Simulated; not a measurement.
# CaMg2: one candidate structure, part 3 of 3

Aim: relax CaMg2 from this start, structure reported for this formula (P6_3/mmc, No. 194), and see where it ends.

DFT PBE, scalar-relativistic, plane waves, PAW. The steps go on from the part before.

## Step 4: A run with other settings

input.yaml

```yaml
crystal:
  lattice:
    - [4.38588229, 0.0, 0.0]
    - [-2.19294114, 3.79828548, 0.0]
    - [0.0, 0.0, 6.99648221]
  atoms:
    - { symbol: Ca, position: [0.3333333333, 0.6666666667, 0.0619756165] }
    - { symbol: Ca, position: [0.6666666667, 0.3333333333, 0.5619756165] }
    - { symbol: Ca, position: [0.3333333333, 0.6666666667, 0.4380243835] }
    - { symbol: Ca, position: [0.6666666667, 0.3333333333, 0.9380243835] }
    - { symbol: Mg, position: [0.0, 0.0, 0.0] }
    - { symbol: Mg, position: [0.0, 0.0, 0.5] }
    - { symbol: Mg, position: [0.831063648, 0.6621272961, 0.25] }
    - { symbol: Mg, position: [0.168936352, 0.831063648, 0.75] }
    - { symbol: Mg, position: [0.3378727039, 0.168936352, 0.25] }
    - { symbol: Mg, position: [0.168936352, 0.3378727039, 0.75] }
    - { symbol: Mg, position: [0.831063648, 0.168936352, 0.25] }
    - { symbol: Mg, position: [0.6621272961, 0.831063648, 0.75] }
basis:
  ecutwfc: 420
kpoints:
  mp_grid: { grid: [6, 6, 4] }
hamiltonian:
  xc: pbe
scf:
  occupations: { method: gaussian, width: 0.1 }
  max_iter: 100
output:
  forces: true
  eigenvalues: true
  stress: true
```

Launch:

```bash
$ dft run input.yaml --threads 1 --pin off --max-ram 2560MiB --backend cpu --events-out ev --progress --plain --runs-dir out
```

Log, shortened:

```text
Warning: RAYON_NUM_THREADS=1 ignored (pool sized by the plan → 1); use --threads N
[...]
Pseudopotentials: kind: paw
Pseudopotential: Ca, paw, valence charge 10, recommended cutoff 420 eV (normal), Ca.paw
Pseudopotential: Mg, paw, valence charge 10, recommended cutoff 420 eV (normal), Mg.paw
Functional definition: PBE
[...]
Crystal: 12 atoms, lattice volume = 116.553 Å³
[...]
  atom   5  Mg    -0.00000000    -0.00000000    -0.00000000
  atom   6  Mg    -0.00000000    -0.00000000     0.00000000
  atom   7  Mg    -0.00000000    -1.19310373     0.00000000
  atom   8  Mg     1.03325814    -0.59655187     0.00000000
[...]
--- Stress (GPa, compression-positive) ---
      206.899611      -0.000000       0.000000
       -0.000000     206.899611       0.000000
        0.000000       0.000000     204.240702
  P = ⅓ Tr σ = 206.0133 GPa (2060.133 kbar)
--- Band table (eV; the first three rows and the last of 21) ---
[...]
```

Wall time 22 s (1 thread of AMD EPYC (Zen 3), shared host); peak memory 0.43 GiB.

## Step 5: Can this result be trusted?

The run converged and reported no error. It gives a pressure of 206 GPa, far from the sound run.

The structure was scaled down until the atoms press into each other. The shortest distance in the input is 2.16 Å, between atoms 7 (Mg) and 11 (Mg).

What to do: restore the intended size.

| run | ending | energy change | pressure (GPa) | gap (eV) | force (eV/Å) | cycles | time |
| --- | --- | --- | --- | --- | --- | --- | --- |
| step 3 | converged | 0 | 0.0 | 0.00 | 0.00 | - | 4 min |
| altered | converged | +5.39 eV/atom | 206.0 | 0.00 | 1.19 | 7 | 22 s |

Changing the structure moves the energy by +5.39 eV/atom, and the pressure goes from 0.0 to 206.0 GPa and the largest force goes from 0.00 to 1.19 eV/Å.

## Step 6: Results

The summary covers parts 1 to 3. Changes of volume or cell count from the first structure of part 1.

Formation energies count from the elements, computed with the same settings in runs not shown here.

```
                          quantity                                                                       value
                              cell  a = 6.266 Å, b = 6.266 Å, c = 9.995 Å, α = 90.00°, β = 90.00°, γ = 120.00°
                       space group                                                          P6_3/mmc (No. 194)
                            volume                                                               28.32 Å³/atom
                   gap on the mesh                                                                none (metal)
formation energy from the elements                                                              -0.122 eV/atom
```

**Reading.** The space group stayed P6_3/mmc, and from the first guess the volume went from 28.74 to 28.32 Å³/atom. With -0.12 eV/atom it lies under the elements, which doesn't yet make it stable against other compounds of them.
